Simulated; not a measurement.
# WSe2: Cl on a Se site

Aim: put Cl on a Se site into a supercell of WSe2, relax it, and see where its spin, its levels and any extra charge sit.

Computed with an electronic-structure code (DFT PBE, scalar-relativistic, plane waves, PAW, unless a step's input says otherwise).

## 1. The structure to begin with

The structure is hexagonal, space group P6_3/mmc (No. 194). Conventional cell: a = 3.290 Å, b = 3.290 Å, c = 12.970 Å, α = 90.00°, β = 90.00°, γ = 120.00°. W (site symmetry -6m2) is surrounded by 6 Se at 2.53 Å. Around Se (site symmetry 3m) lie 3 W at 2.53 Å.

Coordinates:

```
CELL_PARAMETERS angstrom
9.87000 0.00000 0.00000
-4.93500 8.54767 0.00000
0.00000 0.00000 12.97000
ATOMIC_POSITIONS crystal
W 0.11111 0.22222 0.25000
W 0.11111 0.55556 0.25000
W 0.11111 0.88889 0.25000
W 0.44444 0.22222 0.25000
W 0.44444 0.55556 0.25000
W 0.44444 0.88889 0.25000
W 0.77778 0.22222 0.25000
W 0.77778 0.55556 0.25000
W 0.77778 0.88889 0.25000
W 0.22222 0.11111 0.75000
W 0.22222 0.44444 0.75000
W 0.22222 0.77778 0.75000
W 0.55556 0.11111 0.75000
W 0.55556 0.44444 0.75000
W 0.55556 0.77778 0.75000
W 0.88889 0.11111 0.75000
W 0.88889 0.44444 0.75000
W 0.88889 0.77778 0.75000
Se 0.11111 0.22222 0.62100
Se 0.11111 0.55556 0.62100
Se 0.11111 0.88889 0.62100
Se 0.44444 0.22222 0.62100
Se 0.44444 0.55556 0.62100
Se 0.44444 0.88889 0.62100
Se 0.77778 0.22222 0.62100
Se 0.77778 0.55556 0.62100
Se 0.77778 0.88889 0.62100
Se 0.22222 0.11111 0.12100
Se 0.22222 0.44444 0.12100
Se 0.22222 0.77778 0.12100
Se 0.55556 0.11111 0.12100
Se 0.55556 0.44444 0.12100
Se 0.55556 0.77778 0.12100
Se 0.88889 0.11111 0.12100
Se 0.88889 0.44444 0.12100
Se 0.88889 0.77778 0.12100
Se 0.11111 0.22222 0.87900
Se 0.11111 0.55556 0.87900
Se 0.11111 0.88889 0.87900
Se 0.44444 0.22222 0.87900
Se 0.44444 0.55556 0.87900
Se 0.44444 0.88889 0.87900
Se 0.77778 0.22222 0.87900
Se 0.77778 0.55556 0.87900
Se 0.77778 0.88889 0.87900
Se 0.22222 0.11111 0.37900
Se 0.22222 0.44444 0.37900
Se 0.22222 0.77778 0.37900
Se 0.55556 0.11111 0.37900
Se 0.55556 0.44444 0.37900
Se 0.55556 0.77778 0.37900
Se 0.88889 0.11111 0.37900
Se 0.88889 0.44444 0.37900
Se 0.88889 0.77778 0.37900
```

The runs take a perfect supercell of 54 atoms; the defect goes to fractional position (0.111, 0.222, 0.621).

## 2. The perfect supercell

File input.yaml:

```yaml
crystal:
  lattice:
    - [9.87, 0.0, 0.0]
    - [-4.935, 8.547671, 0.0]
    - [0.0, 0.0, 12.97]
  atoms:
    - { symbol: W, position: [0.111111, 0.222222, 0.25] }
    - { symbol: W, position: [0.111111, 0.555556, 0.25] }
    - { symbol: W, position: [0.111111, 0.888889, 0.25] }
    - { symbol: W, position: [0.444444, 0.222222, 0.25] }
    - { symbol: W, position: [0.444444, 0.555556, 0.25] }
    - { symbol: W, position: [0.444444, 0.888889, 0.25] }
    - { symbol: W, position: [0.777778, 0.222222, 0.25] }
    - { symbol: W, position: [0.777778, 0.555556, 0.25] }
    - { symbol: W, position: [0.777778, 0.888889, 0.25] }
    - { symbol: W, position: [0.222222, 0.111111, 0.75] }
    - { symbol: W, position: [0.222222, 0.444444, 0.75] }
    - { symbol: W, position: [0.222222, 0.777778, 0.75] }
    - { symbol: W, position: [0.555556, 0.111111, 0.75] }
    - { symbol: W, position: [0.555556, 0.444444, 0.75] }
    - { symbol: W, position: [0.555556, 0.777778, 0.75] }
    - { symbol: W, position: [0.888889, 0.111111, 0.75] }
    - { symbol: W, position: [0.888889, 0.444444, 0.75] }
    - { symbol: W, position: [0.888889, 0.777778, 0.75] }
    - { symbol: Se, position: [0.111111, 0.222222, 0.621] }
    - { symbol: Se, position: [0.111111, 0.555556, 0.621] }
    - { symbol: Se, position: [0.111111, 0.888889, 0.621] }
    - { symbol: Se, position: [0.444444, 0.222222, 0.621] }
    - { symbol: Se, position: [0.444444, 0.555556, 0.621] }
    - { symbol: Se, position: [0.444444, 0.888889, 0.621] }
    - { symbol: Se, position: [0.777778, 0.222222, 0.621] }
    - { symbol: Se, position: [0.777778, 0.555556, 0.621] }
    - { symbol: Se, position: [0.777778, 0.888889, 0.621] }
    - { symbol: Se, position: [0.222222, 0.111111, 0.121] }
    - { symbol: Se, position: [0.222222, 0.444444, 0.121] }
    - { symbol: Se, position: [0.222222, 0.777778, 0.121] }
    - { symbol: Se, position: [0.555556, 0.111111, 0.121] }
    - { symbol: Se, position: [0.555556, 0.444444, 0.121] }
    - { symbol: Se, position: [0.555556, 0.777778, 0.121] }
    - { symbol: Se, position: [0.888889, 0.111111, 0.121] }
    - { symbol: Se, position: [0.888889, 0.444444, 0.121] }
    - { symbol: Se, position: [0.888889, 0.777778, 0.121] }
    - { symbol: Se, position: [0.111111, 0.222222, 0.879] }
    - { symbol: Se, position: [0.111111, 0.555556, 0.879] }
    - { symbol: Se, position: [0.111111, 0.888889, 0.879] }
    - { symbol: Se, position: [0.444444, 0.222222, 0.879] }
    - { symbol: Se, position: [0.444444, 0.555556, 0.879] }
    - { symbol: Se, position: [0.444444, 0.888889, 0.879] }
    - { symbol: Se, position: [0.777778, 0.222222, 0.879] }
    - { symbol: Se, position: [0.777778, 0.555556, 0.879] }
    - { symbol: Se, position: [0.777778, 0.888889, 0.879] }
    - { symbol: Se, position: [0.222222, 0.111111, 0.379] }
    - { symbol: Se, position: [0.222222, 0.444444, 0.379] }
    - { symbol: Se, position: [0.222222, 0.777778, 0.379] }
    - { symbol: Se, position: [0.555556, 0.111111, 0.379] }
    - { symbol: Se, position: [0.555556, 0.444444, 0.379] }
    - { symbol: Se, position: [0.555556, 0.777778, 0.379] }
    - { symbol: Se, position: [0.888889, 0.111111, 0.379] }
    - { symbol: Se, position: [0.888889, 0.444444, 0.379] }
    - { symbol: Se, position: [0.888889, 0.777778, 0.379] }
basis:
  ecutwfc: 420
  fft_grid_basis: typed
kpoints:
  mp_grid: { grid: [3, 3, 1] }
hamiltonian:
  xc: pbe
  pseudopotentials: { kind: paw }
scf:
  occupations: { method: gaussian, width: 0.05 }
output:
  forces: true
  stress: false
  eigenvalues: true
  bader: false
  write_density: true
  volumetric_format: npy
```

Command:

```console
$ dft run input.yaml --threads 8 --pin off --max-ram 16384MiB --backend cpu --events-out ev --progress --plain --runs-dir out
```

The program printed, cut to the lines that bear on the results:

```text
Warning: the atoms were moved onto the symmetric positions of the space group found under crystal.symmetry.tolerance 1.0e-5 (fractional; no operation is sought that the atoms, as they stand in a round, miss by more than twice it, and no atom is moved by as much as it), and the run uses [...]
Warning: RAYON_NUM_THREADS=8 ignored (pool sized by the plan → 8); use --threads N
[...]
Pseudopotentials: kind: paw
Pseudopotential: W, paw, valence charge 14, recommended cutoff 420 eV (normal), W.paw
Pseudopotential: Se, paw, valence charge 16, recommended cutoff 420 eV (normal), Se.paw
Functional definition: PBE
[...]
Crystal: 54 atoms, lattice volume = 1094.221 Å³
Basis set: ecut = 420 eV, 21415 PW (Γ), exchange–correlation on 144×144×180 points (8 copies of the dense FFT grid, shifted against one another)
[...]
k-points: 3 of 9
[...]
SCF iter   1: F=—  HF=-383842.368749 eV  |F-HF|=—  |Δ(HF+E_count)|=         —  Δρ=4.36e-3  dr2=5.19e-2  ethr=1.77e-3  ⟨swp⟩=6.0  Hψ=5995  notcnv=0  defer=18
[...]
SCF iter   8: F=-383842.481253 eV  HF=-383842.481253 eV  |F-HF|=1.54e-8  |Δ(HF+E_count)|=   1.82e-7  Δρ=8.44e-7  dr2=7.42e-9  ethr=1.21e-11  ⟨swp⟩=7.0  Hψ=5570  notcnv=0
[...]
SCF converged after 8 iterations
Free energy (F): -383842.481253 eV
[...]
E sigma→0 (E₀):  -383842.481253 eV
Fermi energy:    13.492033 eV
[...]
--- Forces (eV/Å), atoms counted from 1 ---
  atom   1  W      0.00000000     0.00000000     0.00000000
  atom   2  W      0.00000000     0.00000000     0.00000000
  atom   3  W      0.00000000     0.00000000     0.00000000
  atom   4  W     -0.00000000     0.00000000     0.00000000
  atom   5  W     -0.00000000     0.00000000     0.00000000
  atom   6  W     -0.00000000     0.00000000     0.00000000
  atom   7  W      0.00000000     0.00000000     0.00000000
  atom   8  W      0.00000000     0.00000000     0.00000000
[...]
--- Band table (eV) ---
[...]
```

It took 18 s on 8 threads of Intel Xeon Platinum 8259CL at 2.50GHz (Skylake/Cascade Lake), shared host; peak memory 6.6 GiB.

## 3. Relaxing the defect cell

Atoms within 3.2 Å of the site are nudged at random by about 0.03 Å and given small starting moments, so that symmetry and spin can break.

Edit input.yaml of step 2 so:

```diff
@@ -15,4 +15,4 @@
     - { symbol: W, position: [0.777778, 0.888889, 0.25] }
-    - { symbol: W, position: [0.222222, 0.111111, 0.75] }
-    - { symbol: W, position: [0.222222, 0.444444, 0.75] }
+    - { symbol: W, position: [0.2237054114, 0.1140901594, 0.7509368737], spin: 0.5 }
+    - { symbol: W, position: [0.2218094443, 0.4441099642, 0.7510880028], spin: 0.5 }
     - { symbol: W, position: [0.222222, 0.777778, 0.75] }
@@ -21,6 +21,6 @@
     - { symbol: W, position: [0.555556, 0.777778, 0.75] }
-    - { symbol: W, position: [0.888889, 0.111111, 0.75] }
+    - { symbol: W, position: [0.8808798401, 0.1081399883, 0.7531466464], spin: 0.5 }
     - { symbol: W, position: [0.888889, 0.444444, 0.75] }
     - { symbol: W, position: [0.888889, 0.777778, 0.75] }
-    - { symbol: Se, position: [0.111111, 0.222222, 0.621] }
+    - { symbol: Cl, position: [0.1051403217, 0.2191866165, 0.6200654454], spin: 0.5 }
     - { symbol: Se, position: [0.111111, 0.555556, 0.621] }
@@ -60,2 +60,4 @@
     - { symbol: Se, position: [0.888889, 0.777778, 0.379] }
+magnetization:
+  spin_polarized: true
 basis:
@@ -73,5 +75,10 @@
   stress: false
-  eigenvalues: true
+  eigenvalues: false
   bader: false
-  write_density: true
+  write_density: false
   volumetric_format: npy
+  populations: true
+relax:
+  adjacent_minimum: "off"
+  max_steps: 25
+  f_tol: 0.05
```

Command:

```console
$ dft run input.yaml --threads 8 --pin off --max-ram 16384MiB --backend cpu --events-out ev --progress --plain --runs-dir out
```

The program printed:

```text
settings of this run that can trade accuracy for cost: output.eigenvalues: false. Do not mix this run's numbers with those of runs without the same settings; the input reference describes each key
Warning: RAYON_NUM_THREADS=8 ignored (pool sized by the plan → 8); use --threads N
Engine: dft, x86_64-unknown-linux-gnu
[... 2 set-up lines as earlier in the session ...]
Pseudopotential: Cl, paw, valence charge 7, recommended cutoff 420 eV (normal), Cl.paw
[... 2 set-up lines as earlier in the session ...]
  parameter kappa = 0.804
  parameter beta = 0.06672455060314922
  exchange = pbe_x(kappa = kappa, mu = beta*pi^2/3)
  correlation = pbe_c(beta = beta)
Crystal: 54 atoms, lattice volume = 1094.221 Å³
Basis set: ecut = 420 eV, 21415 PW (Γ), exchange–correlation on 144×144×180 points (8 copies of the dense FFT grid, shifted against one another)
Bands: 493, of which v1, the nominal top of the filled ones, is band 410 counted from 1 (409 counted from 0)
Symmetry: 1 space group operations
Space group: P1 (ITA 1), of the structure as read, at distance tolerance 1.0e-4 Å
Magnetic group: BNS 1.1 (UNI 1), of the structure as read, at distance tolerance 1.0e-4 Å
k-points: 5 of 9 (time reversal used)
Non-local potential: W, projectors of the file, l = 0: 3, l = 1: 2, l = 2: 2, l = 3: 1
Non-local potential: Cl, projectors of the file, l = 0: 2, l = 1: 2, l = 2: 2
Non-local potential: Se, projectors of the file, l = 0: 2, l = 1: 2, l = 2: 3, l = 3: 1
PAW form: soft (Blöchl's): semilocal exchange-correlation on the pseudo side does not see the compensation charge
PAW one-centre angular grid: W, 590 points (default); XC on 64 Gauss nodes
PAW one-centre angular grid: Cl, 110 points (default); XC on 64 Gauss nodes
PAW one-centre angular grid: Se, 590 points (default); XC on 64 Gauss nodes
Starting moments: Σ|m| = 2 μB on 4 of 54 sites
Initial wavefunctions: pseudopotential atomic-orbital guess
Functional: x = pbe(κ = 0.804, μ = 0.2195149727645171), c = pbe(β = 0.06672455060314922)
SCF iter   1: F=—  HF=-379459.534430 eV  |F-HF|=—  |Δ(HF+E_count)|=         —  Δρ=1.97e-2 (↑1.97e-2 ↓1.72e-2)  dr2=4.00e1  dr2_m=1.03e-1  M=0.332 μB ∫|m|=1.295 μB  β_m=0.30  ethr=3.10e-3  ⟨swp⟩=6.1  Hψ=17285  notcnv=0  defer=22
Mixer restart at iter 1: flushing history
preconditioner: auto → Resta (q_TF=auto, 2.600 Å⁻¹)  ε∞=6.2  [insulator: Δε(μ)=0.121 eV  Ē_g=8.891 eV  σ=0.050 eV  W_gap=0.51  n_scr=316 (ndim 8)  ℏωp=20.2 eV  f_vac=0.022  D(μ)=18.54/eV (n_scr^D=96)  ε∞_Penn≈6.2]
spin=Collinear: Resta preconditioning applied to the charge; magnetization (m = ρ↑ − ρ↓) channel mixes plain (no charge-response kernel on spin).
SCF iter   2: F=—  HF=-379455.132372 eV  |F-HF|=—  |Δ(HF+E_count)|=    4.40e0  Δρ=1.41e-2 (↑1.41e-2 ↓1.28e-2)  dr2=1.68e1  dr2_m=5.37e-2  M=0.573 μB ∫|m|=1.201 μB  β_m=0.59  ethr=3.10e-3  ⟨swp⟩=2.0  Hψ=5730  notcnv=0  defer=758
preconditioner: auto → Kerker (q_TF=auto, 2.600 Å⁻¹)  [metal: Δε(μ)=0.028 eV  Ē_g=8.864 eV  σ=0.050 eV  W_gap=0.31  n_scr=316 (ndim 8)  ℏωp=20.2 eV  f_vac=0.023  D(μ)=24.39/eV (n_scr^D=158)]
spin=Collinear: Kerker preconditioning applied to the charge; magnetization (m = ρ↑ − ρ↓) channel mixes plain (no charge-response kernel on spin).
SCF iter   3: F=—  HF=-379451.778918 eV  |F-HF|=—  |Δ(HF+E_count)|=    3.35e0  Δρ=4.73e-3 (↑4.32e-3 ↓4.73e-3)  dr2=3.19e0  dr2_m=3.37e-3  M=0.699 μB ∫|m|=0.866 μB  β_m=0.80  ethr=2.05e-3  ⟨swp⟩=3.0  Hψ=6690  notcnv=0  defer=759
SCF iter   4: F=—  HF=-379451.727698 eV  |F-HF|=—  |Δ(HF+E_count)|=   5.12e-2  Δρ=2.24e-3 (↑2.09e-3 ↓2.24e-3)  dr2=1.11e0  dr2_m=7.04e-4  M=0.637 μB ∫|m|=0.730 μB  β_m=0.90  ethr=3.89e-4  ⟨swp⟩=3.0  Hψ=5831  notcnv=0  defer=756
SCF iter   5: F=—  HF=-379451.597686 eV  |F-HF|=—  |Δ(HF+E_count)|=   1.30e-1  Δρ=1.52e-3 (↑1.52e-3 ↓1.24e-3)  dr2=2.13e-1  dr2_m=9.14e-4  M=0.495 μB ∫|m|=0.556 μB  β_m=0.94  ethr=1.35e-4  ⟨swp⟩=2.0  Hψ=6634  notcnv=0  defer=756
[... 126 lines left out ...]
    - { symbol: Se, position: [0.777711225172003, 0.8893375384194695, 0.6188740064161533] }
    - { symbol: Se, position: [0.2220759051069565, 0.11099610802694627, 0.1203608073682291] }
    - { symbol: Se, position: [0.22207598888293914, 0.4445339260162616, 0.12036005404738834] }
    - { symbol: Se, position: [0.22200282946917282, 0.7777271911967935, 0.12056021134171047] }
    - { symbol: Se, position: [0.5553457654033145, 0.111074052457797, 0.12055169757869992] }
    - { symbol: Se, position: [0.5552461149499038, 0.4443479694513747, 0.12049068089784988] }
    - { symbol: Se, position: [0.5553461101627251, 0.7777265098346299, 0.12055651207545312] }
    - { symbol: Se, position: [0.8885419307053861, 0.11099662047641812, 0.12036736507529565] }
    - { symbol: Se, position: [0.8887232028458337, 0.4443366216302272, 0.12048126250674997] }
    - { symbol: Se, position: [0.8887250261586477, 0.7778386987462659, 0.12047825063986063] }
    - { symbol: Se, position: [0.11082087969009768, 0.22212846454899413, 0.8788156995336267] }
    - { symbol: Se, position: [0.11235706335089624, 0.5562993446714546, 0.8804319806271627] }
    - { symbol: Se, position: [0.11235881228873956, 0.8895063743492404, 0.8804251251554183] }
    - { symbol: Se, position: [0.44352226860003163, 0.22063207480560657, 0.8804407159140851] }
    - { symbol: Se, position: [0.4435160398195668, 0.5563360163859838, 0.880437895186871] }
    - { symbol: Se, position: [0.44415613327218423, 0.8887981142585444, 0.8785602362500281] }
    - { symbol: Se, position: [0.7766753696068612, 0.22065015165909488, 0.8804343206314044] }
    - { symbol: Se, position: [0.7774998886008178, 0.5554657036094042, 0.877783358944605] }
    - { symbol: Se, position: [0.7766940239316209, 0.8894764225900841, 0.8804303921536502] }
    - { symbol: Se, position: [0.22187910274420336, 0.11119358336970256, 0.37994594452501734] }
    - { symbol: Se, position: [0.22187880547394292, 0.4441398844249778, 0.37994643712754483] }
    - { symbol: Se, position: [0.2218631757124298, 0.7776571551877713, 0.37997572982436956] }
    - { symbol: Se, position: [0.5554106981395845, 0.11121038383569569, 0.3799866603523555] }
    - { symbol: Se, position: [0.5552409817682699, 0.4443454207987636, 0.37990509825092467] }
    - { symbol: Se, position: [0.555411012336144, 0.777654757780375, 0.37998194915305694] }
    - { symbol: Se, position: [0.8889470304080153, 0.1111994287600072, 0.3799408863643608] }
    - { symbol: Se, position: [0.8887303421009181, 0.44433871668449104, 0.37991679351677293] }
    - { symbol: Se, position: [0.8887320572378608, 0.7778441900387518, 0.3799208773527069] }
--- Löwdin populations: 54 sites ---
  site symbol       q [e]    m [muB]
     0      W     13.6173     0.0000
     1      W     13.6139     0.0000
     2      W     13.6139     0.0000
     3      W     13.6138     0.0000
     4      W     13.6138     0.0000
     5      W     13.6165     0.0000
     6      W     13.6138     0.0000
     7      W     13.6157     0.0000
     8      W     13.6138     0.0000
     9      W     13.5898    -0.0000
    10      W     13.5898    -0.0000
    11      W     13.6085     0.0000
    12      W     13.6086     0.0000
    13      W     13.6163    -0.0000
    14      W     13.6086     0.0000
    15      W     13.5898    -0.0000
    16      W     13.6163    -0.0000
    17      W     13.6162    -0.0000
    18     Cl      7.0317    -0.0000
    19     Se     16.0919     0.0000
    20     Se     16.0919     0.0000
    21     Se     16.0918     0.0000
    22     Se     16.0919     0.0000
    23     Se     16.0905    -0.0000
    24     Se     16.0919     0.0000
    25     Se     16.0985     0.0000
    26     Se     16.0918     0.0000
    27     Se     16.1002    -0.0000
    28     Se     16.1002    -0.0000
    29     Se     16.1005    -0.0000
    30     Se     16.1005    -0.0000
    31     Se     16.1002    -0.0000
    32     Se     16.1005    -0.0000
    33     Se     16.1002    -0.0000
    34     Se     16.1002    -0.0000
    35     Se     16.1001    -0.0000
    36     Se     16.1074    -0.0000
    37     Se     16.0685     0.0000
    38     Se     16.0685     0.0000
    39     Se     16.0684     0.0000
    40     Se     16.0685     0.0000
    41     Se     16.0955    -0.0000
    42     Se     16.0685     0.0000
    43     Se     16.1061     0.0000
    44     Se     16.0685     0.0000
    45     Se     16.1076    -0.0000
    46     Se     16.1076    -0.0000
    47     Se     16.1005    -0.0000
    48     Se     16.1005    -0.0000
    49     Se     16.0994    -0.0000
    50     Se     16.1005     0.0000
    51     Se     16.1076    -0.0000
    52     Se     16.0994    -0.0000
    53     Se     16.0993    -0.0000
  spilling = 0.004526 (of n_electrons = 819.000000)
settings of this run that can trade accuracy for cost: output.eigenvalues: false. Do not mix this run's numbers with those of runs without the same settings; the input reference describes each key
```

It took 11 min on 8 threads of Intel Xeon Platinum 8259CL at 2.50GHz (Skylake/Cascade Lake), shared host; peak memory 10 GiB.

| step | energy from step 1 (eV) | largest force component (eV/Å) |
| --- | --- | --- |
| 1 | 0.000 | 1.046 |
| 2 | 0.049 | 1.032 |
| 3 | -0.149 | 0.237 |
| 4 | -0.163 | 0.052 |
| 5 | -0.164 | 0.010 |

[end of part 1 of 4]
